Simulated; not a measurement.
# HfB: what changed settings do, part 2 of 2

The task: vary one input for HfB at random, run each variation, and where one fails, undo its changes one group at a time.

DFT PBE, scalar-relativistic, plane waves, PAW for the reference; the trials change it, as their inputs show. Earlier steps stand in the parts before.

These settings were drawn at random to show what each does; none of the numbers is a converged property of the crystal.

The input of step 2, to which the differences refer:

```yaml
crystal:
  lattice:
    - [0.0, 2.31, 2.31]
    - [2.31, 0.0, 2.31]
    - [2.31, 2.31, 0.0]
  atoms:
    - { symbol: Hf, position: [0.5, 0.5, 0.5] }
    - { symbol: B, position: [0.0, 0.0, 0.0] }
basis:
  ecutwfc: 420
kpoints:
  mp_grid: { grid: [8, 8, 8] }
hamiltonian:
  xc: pbe
scf:
  occupations: { method: gaussian, width: 0.1 }
output:
  forces: true
  stress: true
  eigenvalues: true
```

## 4. Trial 2

Input file input.yaml:

```yaml
crystal:
  lattice:
    - [-0.1432595286, 2.3301991606, 2.337048202]
    - [2.2060618059, -0.0793948974, 2.2731835707]
    - [2.1912619276, 2.251534651, -0.0645950191]
  atoms:
    - { symbol: Hf, position: [0.5, 0.5, 0.5] }
    - { symbol: B, position: [0.0, 0.0, 0.0] }
basis:
  ecutwfc: 420
kpoints:
  mp_grid: { grid: [2, 2, 2] }
hamiltonian:
  xc: blyp
scf:
  occupations: { method: methfessel_paxton }
  max_iter: 80
  convergence: { dr2_threshold: "1e-8 eV" }
output:
  forces: true
  stress: true
  eigenvalues: true
accuracy: low
```

Launch:

```bash
> dft run input.yaml --threads 1 --pin off --max-ram 1331MiB --backend cpu --events-out ev --progress --plain --runs-dir out
```

Log, cut to the lines that bear on the results:

```text
Warning: output.stress: scf.convergence.dr2_threshold = 1e-8 eV is looser than the 2e-10 eV advised for a printed stress (1e-10 eV for each atom of the cell: 2). What an SCF threshold leaves in a stress goes as its square root, and in the free energy as the threshold itself, and one [...]
Warning: RAYON_NUM_THREADS=1 ignored (pool sized by the plan → 1); use --threads N
[...]
Pseudopotentials: kind: paw
Pseudopotential: Hf, paw, valence charge 26, recommended cutoff 420 eV (normal), Hf.paw
Pseudopotential: B, paw, valence charge 3, recommended cutoff 420 eV (normal), B.paw
Functional definition: BLYP
[...]
Crystal: 2 atoms, lattice volume = 24.686 Å³
Basis set: ecut = 420 eV, 495 PW (Γ), exchange–correlation on 48×48×48 points (8 copies of the dense FFT grid, shifted against one another)
Bands: 19, of which v1, the nominal top of the filled ones, is band 15 counted from 1 (14 counted from 0)
Symmetry: 2 space group operations
Space group: P-1 (ITA 2), of the structure as read, at distance tolerance 2.9e-5 Å
k-points: 8
[...]
Free energy (F): -15901.577076 eV
[...]
E sigma→0 (E₀):  -15901.575552 eV
Entropy (-TS):   -0.006093 eV (-3.047 meV/atom)
Fermi energy:    22.095792 eV
Step filling:    the computed levels leave a gap of 0.0486 eV = 0.5 smearing widths at the electron count; against every level under it full and every level over it empty, smearing changes F+E_penalty+E_count by -2.356 meV and its σ→0 estimate by -0.833 meV
[...]
--- Forces (eV/Å), atoms counted from 1 ---
  atom   1  Hf     0.00000000     0.00000000     0.00000000
  atom   2  B      0.00000000     0.00000000     0.00000000
[...]
--- Stress (GPa, compression-positive) ---
       43.603899      -6.214993      -2.799166
       -6.214998      28.493017       4.664291
       -2.799169       4.664289      21.274774
  P = ⅓ Tr σ = 31.1239 GPa (311.239 kbar)
--- Band table (eV; the first three rows and the last of 8) ---
  k-point 0: bands = ["-39.8197", "-8.3498", "-8.3462", "-8.2753", "10.1901", "10.2203", "10.2374", "10.2695", "10.2980", "10.3363", "10.3426", "10.6173", "21.7200", "22.1314", "23.1025", "23.5655", "23.8563", "24.2028", "24.3360"]
[...]
```

Run time: 0.79 s. Hardware: 1 thread of an x86-64 CPU, shared host; peak memory 0.33 GiB.

The run converges in 8 SCF iterations on 8 irreducible k-points: pressure 31.12 GPa, no gap on the mesh. It warns that the typed SCF threshold is loose for the stress.

## 5. Trial 3

Input file input.yaml:

```yaml
crystal:
  lattice:
    - [0.0, 2.31, 2.31]
    - [2.31, 0.0, 2.31]
    - [2.31, 2.31, 0.0]
  atoms:
    - { symbol: Hf, position: [0.5, 0.5, 0.5] }
    - { symbol: B, position: [0.0, 0.0, 0.0] }
basis:
  ecutwfc: "15 Ha"
kpoints:
  mp_grid: { grid: [6, 6, 6] }
hamiltonian:
  xc: pbesol
scf:
  occupations: { method: gaussian, width: 0.1 }
  max_iter: 50
output:
  forces: true
  stress: true
  eigenvalues: true
relax:
  adjacent_minimum: "off"
  f_tol: 0.02
md:
  timestep: 0.5
  n_steps: 4
  ensemble: nvt_langevin
  temperature: 100
  initial_velocities: maxwell_boltzmann
  seed: 62
```

Launch:

```bash
> dft run input.yaml --threads 1 --pin off --max-ram 1331MiB --backend cpu --events-out ev --progress --plain --runs-dir out
```

Log:

```text
Error: YAML parse error: relax, md: an input makes one kind of run: give each of these sections an input of its own (the manual's quickstart, § A run on a saved structure, says how one follows another)
```

Wall time 0.01 s (1 thread, shared host); peak memory 0.06 GiB.

The program refuses the input.

## 6. Trial 3, with the task set back

input.yaml, as its differences from that of step 5:

```diff
@@ -21,11 +21 @@
   eigenvalues: true
-relax:
-  adjacent_minimum: "off"
-  f_tol: 0.02
-md:
-  timestep: 0.5
-  n_steps: 4
-  ensemble: nvt_langevin
-  temperature: 100
-  initial_velocities: maxwell_boltzmann
-  seed: 62
```

Launch:

```bash
> dft run input.yaml --threads 1 --pin off --max-ram 1331MiB --backend cpu --events-out ev --progress --plain --runs-dir out
```

Log, cut to the lines that bear on the results:

```text
Warning: basis.ecutwfc = 408.17079368981996 eV is below the records' recommended 420 eV, and the density's cutoff is lower with it unless basis.ecutrho_ratio is high enough to keep the records' density cutoff: compare with a run at a higher cutoff
Warning: RAYON_NUM_THREADS=1 ignored (pool sized by the plan → 1); use --threads N
[...]
Pseudopotentials: kind: paw
Pseudopotential: Hf, paw, valence charge 26, recommended cutoff 420 eV (normal), Hf.paw
Pseudopotential: B, paw, valence charge 3, recommended cutoff 420 eV (normal), B.paw
Functional definition: PBEsol
[...]
Crystal: 2 atoms, lattice volume = 24.653 Å³
Basis set: ecut = 408.17079368981996 eV, 459 PW (Γ), exchange–correlation on 48×48×48 points (8 copies of the dense FFT grid, shifted against one another)
Bands: 19, of which v1, the nominal top of the filled ones, is band 15 counted from 1 (14 counted from 0)
Symmetry: 48 space group operations
Space group: Fm-3m (ITA 225), of the structure as read, at distance tolerance 2.9e-5 Å
k-points: 16 of 216
[...]
SCF iter   1: F=—  HF=-15751.399456 eV  |F-HF|=—  |Δ(HF+E_count)|=         —  Δρ=6.29e-3  dr2=1.22e-2  ethr=1.77e-3  ⟨swp⟩=4.8  Hψ=1222  notcnv=0
[...]
SCF iter   6: F=-15751.395553 eV  HF=-15751.395553 eV  |F-HF|=4.33e-10  |Δ(HF+E_count)|=   5.19e-7  Δρ=2.76e-6  dr2=5.95e-10  ethr=3.45e-10  ⟨swp⟩=7.0  Hψ=1437  notcnv=0
[...]
SCF converged after 6 iterations
Free energy (F): -15751.395553 eV
[...]
E sigma→0 (E₀):  -15751.391394 eV
Entropy (-TS):   -0.008319 eV (-4.160 meV/atom)
Fermi energy:    19.323312 eV
[...]
--- Forces (eV/Å), atoms counted from 1 ---
  atom   1  Hf     0.00000000    -0.00000000    -0.00000000
  atom   2  B     -0.00000000    -0.00000000    -0.00000000
[...]
--- Stress (GPa, compression-positive) ---
       23.568974      -0.000000      -0.000000
        0.000000      23.568974       0.000000
        0.000000      -0.000000      23.568974
  P = ⅓ Tr σ = 23.5690 GPa (235.690 kbar)
--- Band table (eV; the first three rows and the last of 16) ---
  k-point 0: bands = ["-40.3267", "-8.8311", "-8.8311", "-8.8311", "9.6787", "9.6797", "9.6797", "9.6797", "9.7714", "9.7714", "9.7714", "9.9693", "21.6424", "21.6424", "21.6424", "23.5987", "23.5987", "23.5987", "23.6749"]
[...]
```

It took 0.67 s on 1 thread of an x86-64 CPU, shared host; peak memory 0.32 GiB.

The run converges in 6 SCF iterations on 16 irreducible k-points: pressure 23.57 GPa, no gap on the mesh. It warns that the cutoff lies under the recommended one.

## 7. Trial 4

input.yaml, as its differences from that of step 2:

```diff
@@ -10,4 +10,5 @@
   ecutwfc: 420
+  ecutrho_ratio: 5
 kpoints:
-  mp_grid: { grid: [8, 8, 8] }
+  mp_grid: { grid: [5, 3, 7], shift: [0.25, 0.25, 0.25] }
 hamiltonian:
@@ -16,2 +17,4 @@
   occupations: { method: gaussian, width: 0.1 }
+  n_extra_bands: 0
+  max_iter: 56
 output:
```

Launch:

```bash
> dft run input.yaml --threads 1 --pin off --max-ram 1331MiB --backend cpu --events-out ev --progress --plain --runs-dir out
```

Log:

```text
Error: inconsistent input (scf.n_extra_bands, scf.occupations.method): n_bands = 15 leaves no empty band above the 15 bands per channel that the deck's 29 electrons occupy, and the occupations search for the Fermi level (a smearing at a finite width, or tetrahedra): a level found among occupied bands alone can fill a metal as an insulator; raise scf.n_extra_bands until at least 16 bands are solved (omitted, it auto-derives to 19) (see scf.n_extra_bands in the input reference)
```

Run time: 0.06 s. Hardware: 1 thread, shared host; peak memory 0.09 GiB.

The program refuses the input.

## 8. Trial 4, with the band count set back

input.yaml, as its differences from that of step 7:

```diff
@@ -17,3 +17,2 @@
   occupations: { method: gaussian, width: 0.1 }
-  n_extra_bands: 0
   max_iter: 56
```

Launch:

```bash
> dft run input.yaml --threads 1 --pin off --max-ram 1331MiB --backend cpu --events-out ev --progress --plain --runs-dir out
```

Log, cut to the lines that bear on the results:

```text
Warning: crystal.symmetry: narrowed to the stabiliser of the k-point mesh — unitary ops 48 → 2; excluded 46 operations that carry the 5×3×7 mesh (shift [0.25, 0.25, 0.25]) neither onto itself nor onto its reverse (the run samples exactly the mesh kpoints.mp_grid names, as under [...]
Warning: RAYON_NUM_THREADS=1 ignored (pool sized by the plan → 1); use --threads N
[...]
Pseudopotentials: kind: paw
Pseudopotential: Hf, paw, valence charge 26, recommended cutoff 420 eV (normal), Hf.paw
Pseudopotential: B, paw, valence charge 3, recommended cutoff 420 eV (normal), B.paw
Functional definition: PBE
[...]
Crystal: 2 atoms, lattice volume = 24.653 Å³
Basis set: ecut = 420 eV, 531 PW (Γ), exchange–correlation on 50×50×50 points (8 copies of the dense FFT grid, shifted against one another)
Bands: 19, of which v1, the nominal top of the filled ones, is band 15 counted from 1 (14 counted from 0)
Symmetry: 2 space group operations
k-points: 105
[...]
SCF iter   1: F=—  HF=-15877.809833 eV  |F-HF|=—  |Δ(HF+E_count)|=         —  Δρ=3.15e-3  dr2=1.61e-3  ethr=1.77e-3  ⟨swp⟩=4.9  Hψ=8396  notcnv=0
[...]
SCF iter   7: F=-15877.809526 eV  HF=-15877.809526 eV  |F-HF|=1.59e-9  |Δ(HF+E_count)|=   4.59e-8  Δρ=2.38e-6  dr2=4.64e-10  ethr=1.04e-10  ⟨swp⟩=5.3  Hψ=7693  notcnv=0
[...]
SCF converged after 7 iterations
Free energy (F): -15877.809526 eV
[...]
E sigma→0 (E₀):  -15877.807573 eV
Entropy (-TS):   -0.003905 eV (-1.953 meV/atom)
Fermi energy:    19.640409 eV
[...]
--- Forces (eV/Å), atoms counted from 1 ---
  atom   1  Hf     0.00000000     0.00000000     0.00000000
  atom   2  B      0.00000000     0.00000000     0.00000000
[...]
--- Stress (GPa, compression-positive) ---
       29.362400      -0.762384      -0.757203
       -0.762384      29.512048       1.269771
       -0.757203       1.269771      30.104853
  P = ⅓ Tr σ = 29.6598 GPa (296.598 kbar)
--- Band table (eV; the first three rows and the last of 105) ---
  k-point 0: bands = ["-40.2167", "-8.7520", "-8.7336", "-8.7187", "9.7908", "9.7931", "9.7951", "9.7997", "9.8784", "9.8844", "9.8858", "10.2303", "21.4473", "21.5731", "21.8906", "22.2488", "23.2103", "24.0119", "24.7069"]
[...]
```

Run time: 2.5 s. Hardware: 1 thread of an x86-64 CPU, shared host; peak memory 0.39 GiB.

The run converges in 7 SCF iterations on 105 irreducible k-points: energy 4.28 meV per atom below the reference, pressure 29.66 GPa, no gap on the mesh. It warns that the mesh lowers the symmetry.

## 9. Trial 5

input.yaml, as its differences from that of step 2:

```diff
@@ -6,4 +6,4 @@
   atoms:
-    - { symbol: Hf, position: [0.5, 0.5, 0.5] }
-    - { symbol: B, position: [0.0, 0.0, 0.0] }
+    - { symbol: Hf, position: [0.5150492352, 0.5053441023, 0.4939658108] }
+    - { symbol: B, position: [-0.0074782126, 0.002709758, 0.0093129278] }
 basis:
```

Launch:

```bash
> dft run input.yaml --threads 1 --pin off --max-ram 1331MiB --backend cpu --events-out ev --progress --plain --runs-dir out
```

Log, cut to the lines that bear on the results:

```text
Warning: RAYON_NUM_THREADS=1 ignored (pool sized by the plan → 1); use --threads N
[...]
Pseudopotentials: kind: paw
Pseudopotential: Hf, paw, valence charge 26, recommended cutoff 420 eV (normal), Hf.paw
Pseudopotential: B, paw, valence charge 3, recommended cutoff 420 eV (normal), B.paw
Functional definition: PBE
[...]
Crystal: 2 atoms, lattice volume = 24.653 Å³
Basis set: ecut = 420 eV, 531 PW (Γ), exchange–correlation on 48×48×48 points (8 copies of the dense FFT grid, shifted against one another)
Bands: 19, of which v1, the nominal top of the filled ones, is band 15 counted from 1 (14 counted from 0)
Symmetry: 1 space group operations
Space group: P1 (ITA 1), of the structure as read, at distance tolerance 2.9e-5 Å
k-points: 260 of 512 (time reversal used)
[...]
SCF iter   1: F=—  HF=-15877.778343 eV  |F-HF|=—  |Δ(HF+E_count)|=         —  Δρ=2.69e-3  dr2=1.10e-3  ethr=1.77e-3  ⟨swp⟩=5.0  Hψ=20974  notcnv=0
[...]
SCF iter   7: F=-15877.778120 eV  HF=-15877.778120 eV  |F-HF|=5.06e-9  |Δ(HF+E_count)|=   2.25e-7  Δρ=2.98e-6  dr2=7.81e-10  ethr=1.03e-10  ⟨swp⟩=5.2  Hψ=19539  notcnv=0
[...]
SCF converged after 7 iterations
Free energy (F): -15877.778120 eV
[...]
E sigma→0 (E₀):  -15877.774457 eV
Entropy (-TS):   -0.007325 eV (-3.663 meV/atom)
Fermi energy:    19.716767 eV
[...]
--- Forces (eV/Å), atoms counted from 1 ---
  atom   1  Hf     0.31561689    -0.17633964    -0.64739078
  atom   2  B     -0.31561843     0.17634041     0.64739297
[...]
--- Stress (GPa, compression-positive) ---
       29.932479       0.082745       0.308997
        0.082746      29.739544      -0.172070
        0.308997      -0.172070      30.792279
  P = ⅓ Tr σ = 30.1548 GPa (301.548 kbar)
--- Band table (eV; the first three rows and the last of 260) ---
  k-point 0: bands = ["-40.2215", "-8.7262", "-8.7234", "-8.7229", "9.7870", "9.7914", "9.7916", "9.7918", "9.8828", "9.8828", "9.8833", "10.1003", "21.7293", "21.7566", "21.8239", "23.2656", "23.5736", "23.8135", "24.0590"]
[...]
```

Run time: 8 s. Hardware: 1 thread of an x86-64 CPU, shared host; peak memory 0.47 GiB.

The run converges in 7 SCF iterations on 260 irreducible k-points: energy 12.3 meV per atom above the reference, pressure 30.15 GPa, largest force 0.742 eV/Å, no gap on the mesh.

## 10. The trials side by side

This closing draws on all 2 parts.

| trial | keys drawn | first outcome | set back | last run, energy against the reference (per atom) | its CPU time |
| --- | --- | --- | --- | --- | --- |
| 1 | the structure, the k-points, the occupations, the task | converged | none | -152 meV | 39 s |
| 2 | the structure, the SCF limits, the k-points, the occupations, the functional, the grid and accuracy keys | converged | none | n/a | 0.77 s |
| 3 | the wavefunction cutoff, the k-points, the task, the functional | refused | the task | n/a | 0.66 s |
| 4 | the band count, the k-points, the density cutoff | refused | the band count | -4.28 meV | 2.5 s |
| 5 | the structure | converged | none | 12.3 meV | 8 s |

Of the 5 drawn inputs in this table 3 converged at once. Energies (at zero smearing) are compared only where functional, U, dispersion, potentials, charge, fields and number of atoms are the reference's. These settings were drawn at random to show what each does; none of the numbers is a converged property of the crystal.
